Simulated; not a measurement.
**B(PF3)H3 (BF₃H₃P): single points with varied inputs**

How do the results and run time of B(PF3)H3 (BF₃H₃P) respond when the settings are drawn wide?

Computed with an electronic-structure code, Gaussian basis. Level: the settings change from run to run.

### Step 1. The relaxed structure

An earlier B3LYP-D4/def2-SVP relaxation fixed the geometry.

8 atoms, charge 0, spin multiplicity 1.

Atoms are counted from 1 here; the program's logs count them from 0.

Bond lengths: B1–P2 1.858 Å, B1–H6 1.216 Å, B1–H7 1.216 Å, B1–H8 1.216 Å, P2–F3 1.577 Å, P2–F4 1.577 Å, P2–F5 1.577 Å. Angles: P2–B1–H6 102.6°, P2–B1–H7 102.8°, P2–B1–H8 102.8°, H6–B1–H7 115.3°, H6–B1–H8 115.2°, H7–B1–H8 115.4°, B1–P2–F3 118.1°, B1–P2–F4 117.9°, B1–P2–F5 117.9°, F3–P2–F4 99.8°, F3–P2–F5 99.8°, F4–P2–F5 99.8°.

As a file:

```mol
BF3H3P
  3D, bonds by distance, orders not assigned

  8  7  0  0  0  0  0  0  0  0999 V2000
   -0.0034    0.0037   -1.1056 B   0  0
    0.0005   -0.0024    0.7526 P   0  0
   -1.3867    0.0823    1.4978 F   0  0
    0.7743    1.1557    1.4919 F   0  0
    0.6232   -1.2527    1.4841 F   0  0
    1.1816   -0.0568   -1.3731 H   0  0
   -0.5417    1.0613   -1.3706 H   0  0
   -0.6478   -0.9911   -1.3771 H   0  0
  1  2  8  0
  1  6  8  0
  1  7  8  0
  1  8  8  0
  2  3  8  0
  2  4  8  0
  2  5  8  0
M  END
```

### Step 2. wB97X/STO-3G

Options: coordinates scaled by 0.92, high accuracy, the search for lower states set to full.

Input file in.yaml:

```yaml
crystal:
  periodic: [false, false, false]
  atoms:
    - {symbol: B, position_ang: [-0.003101, 0.003404, -1.017179]}
    - {symbol: P, position_ang: [0.000425, -0.002163, 0.692412]}
    - {symbol: F, position_ang: [-1.275744, 0.075740, 1.378006]}
    - {symbol: F, position_ang: [0.712400, 1.063223, 1.372510]}
    - {symbol: F, position_ang: [0.573329, -1.152529, 1.365385]}
    - {symbol: H, position_ang: [1.087040, -0.052259, -1.263266]}
    - {symbol: H, position_ang: [-0.498362, 0.976356, -1.260979]}
    - {symbol: H, position_ang: [-0.595970, -0.911773, -1.266889]}
basis:
  gaussian: {orbitals: STO-3G}
hamiltonian: {xc: {name: wB97X}}
accuracy: high
scf: {lower_state_search: full}
output: {forces: true}
```

Run with:

```console
dft run in.yaml --threads 4 --pin off --events-out ev --progress --plain --max-ram 3916MiB
```

What it wrote:

```text
Functional definition: wB97X
  name "wB97X"
  cite "Chai & Head-Gordon, J. Chem. Phys. 128, 084106 (2008) doi:10.1063/1.2834918"
  cite "Becke, J. Chem. Phys. 107, 8554 (1997) doi:10.1063/1.475007"
  parameter omega = 0.3/bohr
  parameter cx = 0.157706
  parameter cx1 = 0.726479
  parameter cx2 = 1.04760
  parameter cx3 = -5.70635
  parameter cx4 = 13.2794
  parameter css1 = -4.33879
  parameter css2 = 18.2308
  parameter css3 = -31.7430
  parameter css4 = 17.2901
  parameter cos1 = 2.37031
  parameter cos2 = -11.3995
  parameter cos3 = 6.58405
  parameter cos4 = -3.78132
  # The coefficients of nought are those of the uniform gas.
  exchange = spin_sum(e_x_unif_sr(omega)*poly(b97_u_x, 1 - cx, cx1, cx2, cx3, cx4)) + cx*exact_x_sr(omega)
      + exact_x_lr(omega)
  correlation = spin_sum(e_c_pw_same_spin*poly(b97_u_same, 1, css1, css2, css3, css4))
      + integral(e_c_pw_opposite_spin*poly(b97_u_opposite, 1, cos1, cos2, cos3, cos4))
689 factors; integrals over basis functions are off by at most 3.9e-8 eV
216 factors; integrals over basis functions are off by at most 1.1e-9 eV
mean field evaluation 1: about -17923.9046 eV, gradient 3.2e1 eV
mean field evaluation 2: about -17923.8923 eV, gradient 3.2e1 eV
mean field evaluation 4: about -17927.6283 eV, gradient 7.5e-1 eV
mean field evaluation 8: about -17927.6288 eV, gradient 3.1e-3 eV
mean field evaluation 16: about -17927.6288 eV, gradient 5.8e-8 eV
mean field -17927.62877691 eV, -658.8282057684 hartree, gradient 5.3e-8 eV, S^2 0.000000; 0 other end points of the search recorded, 0 dependent functions left out
the calculation of the forces begins
reference -17927.62877550 eV, -658.8282057163 hartree; 25, 25 occupied and 7, 7 virtual orbitals, 689 factors
Total energy: -17927.62877550 eV, -658.8282057163 hartree
Atom 0 at    -0.003101     0.003404    -1.017179 Å, force     0.000027     0.008059    -2.636829 eV/Å
Atom 1 at     0.000425    -0.002163     0.692412 Å, force    -0.055456     0.032657    -8.962750 eV/Å
Atom 2 at    -1.275744     0.075740     1.378006 Å, force    -9.878421     0.603717     4.872572 eV/Å
Atom 3 at     0.712400     1.063223     1.372510 Å, force     5.509572     8.250511     4.838990 eV/Å
Atom 4 at     0.573329    -1.152529     1.365385 Å, force     4.434744    -8.905422     4.784781 eV/Å
Atom 5 at     1.087040    -0.052259    -1.263266 Å, force     1.465857    -0.073451    -0.968915 eV/Å
Atom 6 at    -0.498362     0.976356    -1.260979 Å, force    -0.671467     1.315950    -0.960223 eV/Å
Atom 7 at    -0.595970    -0.911773    -1.266889 Å, force    -0.804856    -1.232021    -0.967625 eV/Å
Dipole moment:     0.000734    -0.002316     0.734571 e Å
```

It took 13 s on 4 threads of Intel Xeon at 2.50GHz, shared host.

Largest force 11.039 eV/Å, dipole 3.53 D.

### Step 3. B97/pcseg-2

This run has multiplicity 3, restricted open-shell orbitals, a point charge of -1.00 e beside it.

Input file in.yaml:

```yaml
crystal:
  periodic: [false, false, false]
  atoms:
    - {symbol: B, position_ang: [-0.003370, 0.003700, -1.105629]}
    - {symbol: P, position_ang: [0.000462, -0.002351, 0.752622]}
    - {symbol: F, position_ang: [-1.386678, 0.082326, 1.497833]}
    - {symbol: F, position_ang: [0.774348, 1.155677, 1.491858]}
    - {symbol: F, position_ang: [0.623184, -1.252749, 1.484114]}
    - {symbol: H, position_ang: [1.181565, -0.056803, -1.373115]}
    - {symbol: H, position_ang: [-0.541698, 1.061257, -1.370630]}
    - {symbol: H, position_ang: [-0.647793, -0.991058, -1.377053]}
basis:
  gaussian: {orbitals: pcseg-2, point_charges: [{charge: -1.00, position_ang: [4.125, 0.691, 0.102]}]}
magnetization: {spin_polarized: false, initial_magnetization: 2}
hamiltonian: {xc: {name: B97}}
scf: {omitted_lower_state_checks: [starts]}
```

Launched as before.

What it wrote:

```text
Functional definition: B97
  name "B97"
  cite "Becke, J. Chem. Phys. 107, 8554 (1997) doi:10.1063/1.475007"
  parameter cx = 0.1943
  parameter cx0 = 0.8094
  parameter cx1 = 0.5073
  parameter cx2 = 0.7481
  parameter css0 = 0.1737
  parameter css1 = 2.3487
  parameter css2 = -2.4868
  parameter cos0 = 0.9454
  parameter cos1 = 0.7471
  parameter cos2 = -4.5961
  exchange = spin_sum(e_x_unif_s*poly(b97_u_x, cx0, cx1, cx2)) + cx*exact_x
  correlation = spin_sum(e_c_pw_same_spin*poly(b97_u_same, css0, css1, css2))
      + integral(e_c_pw_opposite_spin*poly(b97_u_opposite, cos0, cos1, cos2))
these checks for a lower state are left out or cut short: starts
1076 factors; their error is unknown
mean field evaluation 1: about -18155.2757 eV, gradient 4.7e1 eV
mean field evaluation 2: about -18151.0868 eV, gradient 6.2e1 eV
mean field evaluation 4: about -18160.0796 eV, gradient 3.6e0 eV
mean field evaluation 8: about -18160.1178 eV, gradient 2.5e-1 eV
mean field evaluation 16: about -18160.1244 eV, gradient 2.4e-2 eV
mean field evaluation 32: about -18160.1244 eV, gradient 1.5e-5 eV
mean field -18160.12437722 eV, -667.3722614884 hartree, gradient 5.2e-6 eV, S^2 2.000000; 0 other end points of the search recorded, 0 dependent functions left out
reference -18160.12441757 eV, -667.3722629714 hartree; 26, 24 occupied and 170, 172 virtual orbitals, 1076 factors
Total energy: -18160.12441757 eV, -667.3722629714 hartree
Checks for a lower state left out: starts
```

Run time: 41 s. Hardware: 4 threads of Intel Xeon at 2.50GHz, shared host; peak memory 0.87 GiB.

### Step 4. r2SCANh/6-31++G**

Set apart from the defaults: the search for lower states set to full.

in.yaml, as its differences from that of step 3:

```diff
@@ -12,5 +12,4 @@
 basis:
-  gaussian: {orbitals: pcseg-2, point_charges: [{charge: -1.00, position_ang: [4.125, 0.691, 0.102]}]}
-magnetization: {spin_polarized: false, initial_magnetization: 2}
-hamiltonian: {xc: {name: B97}}
-scf: {omitted_lower_state_checks: [starts]}
+  gaussian: {orbitals: "6-31++G**"}
+hamiltonian: {xc: {name: r2SCANh}}
+scf: {lower_state_search: full}
```

Launched as before.

What it wrote:

```text
Functional definition: r2SCANh
  name "r2SCANh"
  cite "Bursch, Neugebauer, Ehlert & Grimme, J. Chem. Phys. 156, 134105 (2022) doi:10.1063/5.0086040"
  cite "Furness, Kaplan, Ning, Perdew & Sun, J. Phys. Chem. Lett. 11, 8208 (2020) doi:10.1021/acs.jpclett.0c02405"
  cite "Furness, Kaplan, Ning, Perdew & Sun, J. Phys. Chem. Lett. 11, 9248 (2020) doi:10.1021/acs.jpclett.0c03077"
  parent r2scan
  parameter a = 0.1
  parameter k0 = 0.174
  parameter k1 = 0.065
  parameter a1 = 4.9479
  exchange = (1 - a)*r2scan_x(k0 = k0, k1 = k1, a1 = a1) + a*exact_x
  correlation = r2scan_c
1067 factors; their error is unknown
mean field evaluation 1: about -18155.2214 eV, gradient 5.3e1 eV
mean field evaluation 2: about -18152.5456 eV, gradient 6.5e1 eV
mean field evaluation 4: about -18161.5810 eV, gradient 2.2e0 eV
mean field evaluation 8: about -18161.6137 eV, gradient 1.6e-2 eV
mean field evaluation 16: about -18155.2395 eV, gradient 5.3e1 eV
mean field -18161.61373341 eV, -667.4269943187 hartree, gradient 2.7e-5 eV, S^2 0.000000; 0 other end points of the search recorded, 0 dependent functions left out
reference -18161.61376084 eV, -667.4269953268 hartree; 25, 25 occupied and 92, 92 virtual orbitals, 1067 factors
Total energy: -18161.61376084 eV, -667.4269953268 hartree
```

It took 4.5 s on 4 threads of Intel Xeon at 2.50GHz, shared host.

### Step 5. r2SCAN0/cc-pVTZ

This run has D4 dispersion.

in.yaml, as its differences from that of step 4:

```diff
@@ -12,4 +12,4 @@
 basis:
-  gaussian: {orbitals: "6-31++G**"}
-hamiltonian: {xc: {name: r2SCANh}}
-scf: {lower_state_search: full}
+  gaussian: {orbitals: cc-pVTZ}
+hamiltonian: {xc: {name: r2SCAN0}, dispersion: d4}
+output: {forces: true}
```

Launched as before.

What it wrote:

```text
Functional definition: r2SCAN0
  name "r2SCAN0"
  cite "Bursch, Neugebauer, Ehlert & Grimme, J. Chem. Phys. 156, 134105 (2022) doi:10.1063/5.0086040"
  cite "Furness, Kaplan, Ning, Perdew & Sun, J. Phys. Chem. Lett. 11, 8208 (2020) doi:10.1021/acs.jpclett.0c02405"
  cite "Furness, Kaplan, Ning, Perdew & Sun, J. Phys. Chem. Lett. 11, 9248 (2020) doi:10.1021/acs.jpclett.0c03077"
  parent r2scan
  parameter a = 0.25
  parameter k0 = 0.174
  parameter k1 = 0.065
  parameter a1 = 4.9479
  exchange = (1 - a)*r2scan_x(k0 = k0, k1 = k1, a1 = a1) + a*exact_x
  correlation = r2scan_c
1114 factors; their error is unknown
mean field evaluation 1: about -18160.4816 eV, gradient 5.0e1 eV
mean field evaluation 2: about -18159.7053 eV, gradient 5.7e1 eV
mean field evaluation 4: about -18165.2416 eV, gradient 1.5e0 eV
mean field evaluation 8: about -18165.3175 eV, gradient 3.7e-2 eV
mean field -18165.31750969 eV, -667.5631055866 hartree, gradient 4.6e-5 eV, S^2 0.000000; 0 other end points of the search recorded, 0 dependent functions left out
the calculation of the forces begins
reference -18165.31751701 eV, -667.5631058555 hartree; 25, 25 occupied and 171, 171 virtual orbitals, 1114 factors
Total energy: -18165.35699709 eV, -667.5645567218 hartree
Atom 0 at    -0.003370     0.003700    -1.105629 Å, force     0.001452    -0.000046    -0.039588 eV/Å
Atom 1 at     0.000462    -0.002351     0.752622 Å, force     0.011223    -0.006141     1.586289 eV/Å
Atom 2 at    -1.386678     0.082326     1.497833 Å, force     1.324299    -0.082328    -0.642125 eV/Å
Atom 3 at     0.774348     1.155677     1.491858 Å, force    -0.739975    -1.104759    -0.632548 eV/Å
Atom 4 at     0.623184    -1.252749     1.484114 Å, force    -0.593105     1.193611    -0.624680 eV/Å
Atom 5 at     1.181565    -0.056803    -1.373115 Å, force    -0.312134     0.014397     0.117636 eV/Å
Atom 6 at    -0.541698     1.061257    -1.370630 Å, force     0.141587    -0.277261     0.116432 eV/Å
Atom 7 at    -0.647793    -0.991058    -1.377053 Å, force     0.166653     0.262527     0.118583 eV/Å
Dipole moment:    -0.000110    -0.000824     0.273605 e Å
```

It took 8.5 s on 4 threads of Intel Xeon at 2.50GHz, shared host.

Largest force 1.586 eV/Å, dipole 1.31 D.

### Step 6. The runs in one table

```tsv
level	charge	multiplicity	geometry	functions	energy (eV)	time
wB97X/STO-3G	0	1	scaled	32	-17927.629	13 s
B97/pcseg-2	0	3	relaxed, point charge	196	-18160.124	41 s
r2SCANh/6-31++G**	0	1	relaxed	117	-18161.614	4.5 s
r2SCAN0/cc-pVTZ	0	1	relaxed	196	-18165.357	8.5 s
```

### Step 7. What came out

| quantity | value |
| --- | --- |
| runs | 4 |
| quickest | r2SCANh/6-31++G**, 4.5 s |
| slowest | B97/pcseg-2, 41 s |
| spread of total energies, same state and geometry | 3.7 eV |

What this shows: B97/pcseg-2 took 9 times as long as r2SCANh/6-31++G**. The jobs differ in tasks and options as well as level. At the B3LYP-D4/def2-SVP geometry and in the same state, runs without warnings or point charges leave forces up to 1.59 eV/Å (r2SCAN0/cc-pVTZ), against 11.0 eV/Å where the atoms were moved.
